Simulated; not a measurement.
# MnCo: equation of state with PBEsol

Crystal: MnCo.

```
Co Mn
1.0
     2.85360    0.00000    0.00000
     0.00000    2.85360    0.00000
     0.00000    0.00000    2.85360
Co Mn
1 1
Direct
  0.50000 0.50000 0.50000
  0.00000 0.00000 0.00000
```

The cell comes from a database or a generator and needn't be the stable form of this composition.

```
Program             : unnamed code
Task                : equation of state
Functional          : PBEsol
Potentials or basis : built-in PAW
Cutoff              : 420 eV
Density cutoff      : 1680 eV
k mesh              : 9 × 9 × 9
Occupations         : fermi-dirac, width 0.05 eV
Spin                : collinear spin, ferromagnetic start
Starting moments    : [2.0, 4.0] μB
```

```yaml
Equilibrium_volume: 11.09 Å³/atom
Bulk_modulus: 224 GPa
Pressure_derivative_of_the_bulk_modulus: "4.5 (rough: it moves with the points fitted)"
```

Energy against volume, from the lowest point:
| volume (Å³/atom) | energy (meV/atom) |
| --- | --- |
| 10.921 | 1.51 |
| 11.154 | 0.00 |
| 11.386 | 4.92 |
| 11.618 | 15.79 |
| 11.851 | 31.94 |
| 12.083 | 52.75 |
| 12.316 | 77.62 |

All runs of the series together: 15 s on 2 threads of Arm Neoverse V2 (shared host).
